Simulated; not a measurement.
# Dy3Hf: from a guess to a relaxed structure

Aim: relax a trial structure of Dy3Hf and see where it ends.

Computed with an electronic-structure code (DFT PBE, scalar-relativistic, plane waves, PAW; 4f electrons in the core of a trivalent norm-conserving potential, unless a step's input says otherwise).

1 further run of the same task is left out (it didn't finish).

**1. The system as given**

It takes space group Fm-3m (No. 225, cubic). Conventional cell: a = 7.168 Å, b = 7.168 Å, c = 7.168 Å, α = 90.00°, β = 90.00°, γ = 90.00°. Around Dy (site symmetry -43m) lie 4 Dy at 3.10 Å and 4 Hf at 3.10 Å. Dy (site symmetry m-3m) has 8 Dy at 3.10 Å in its first shell of neighbours. Hf (site symmetry m-3m) is surrounded by 8 Dy at 3.10 Å.

Coordinates:

```cif
data_structure
_symmetry_space_group_name_H-M 'Fm-3m'
_symmetry_Int_Tables_number 225
_cell_length_a 7.1684
_cell_length_b 7.1684
_cell_length_c 7.1684
_cell_angle_alpha 90.000
_cell_angle_beta 90.000
_cell_angle_gamma 90.000
_cell_volume 368.35
loop_
_atom_site_label
_atom_site_type_symbol
_atom_site_symmetry_multiplicity
_atom_site_Wyckoff_symbol
_atom_site_fract_x
_atom_site_fract_y
_atom_site_fract_z
_atom_site_occupancy
Dy1 Dy 8 c 0.25000 0.75000 0.75000 1
Dy2 Dy 4 b 0.50000 0.00000 0.00000 1
Hf1 Hf 4 a 0.00000 0.00000 0.00000 1
```

Recipe of the guess: species swapped into a database cell of SmAg3 (Fm-3m, No. 225), with Hf on the Sm sites and Dy on the Ag sites. Lengths come from tabulated atomic sizes and are only a guess.

**2. The guess as it stands, on a coarse mesh**

Contents of input.yaml:

```yaml
crystal:
  lattice:
    - [0.0, 3.5841784, 3.5841784]
    - [3.5841784, 0.0, 3.5841784]
    - [3.5841784, 3.5841784, 0.0]
  atoms:
    - { symbol: Dy, position: [0.25, 0.25, 0.25] }
    - { symbol: Dy, position: [0.75, 0.75, 0.75] }
    - { symbol: Dy, position: [0.5, 0.5, 0.5] }
    - { symbol: Hf, position: [0.0, 0.0, 0.0] }
basis:
  ecutwfc: 630
kpoints:
  mp_grid: { grid: [4, 4, 4] }
hamiltonian:
  xc: pbe
  pseudopotentials:
    kind: paw
    paw: { Dy: "pseudopotentials/pbe/nc/lanthanide_3plus/Dy.nc.paw" }
scf:
  occupations: { method: gaussian, width: 0.1 }
  lower_state_search: "off"
output:
  forces: true
  stress: true
  eigenvalues: true
```

On the command line:

```bash
dft run input.yaml --threads 1 --pin off --max-ram 2560MiB --backend cpu --events-out ev --progress --plain --runs-dir out
```

Standard output, shortened:

```text
[...]
SCF converged after 9 iterations
Free energy (F): -19262.981690 eV
[...]
E sigma→0 (E₀):  -19262.967206 eV
Entropy (-TS):   -0.028967 eV (-7.242 meV/atom)
Fermi energy:    15.769664 eV
[...]
--- Forces (eV/Å), atoms counted from 1 ---
  atom   1  Dy     0.00000000     0.00000000    -0.00000000
  atom   2  Dy     0.00000000     0.00000000    -0.00000000
  atom   3  Dy     0.00000000    -0.00000000     0.00000000
  atom   4  Hf    -0.00000000    -0.00000000    -0.00000000
[...]
--- Stress (GPa, compression-positive) ---
       14.278471      -0.000000       0.000000
       -0.000000      14.278471      -0.000000
       -0.000000       0.000000      14.278471
  P = ⅓ Tr σ = 14.2785 GPa (142.785 kbar)
--- Band table (eV; the first three rows and the last of 8) ---
[...]
```

Run time: 7.7 s. Hardware: 1 thread of Intel Xeon at 2.50GHz (Skylake/Cascade Lake), shared host; peak memory 0.41 GiB.

The probe gives pressure 14.3 GPa, largest force 0.00 eV/Å, gap on this mesh none (metal). A cheap, loose relaxation comes first.

(Part 1 of 3 ends here.)
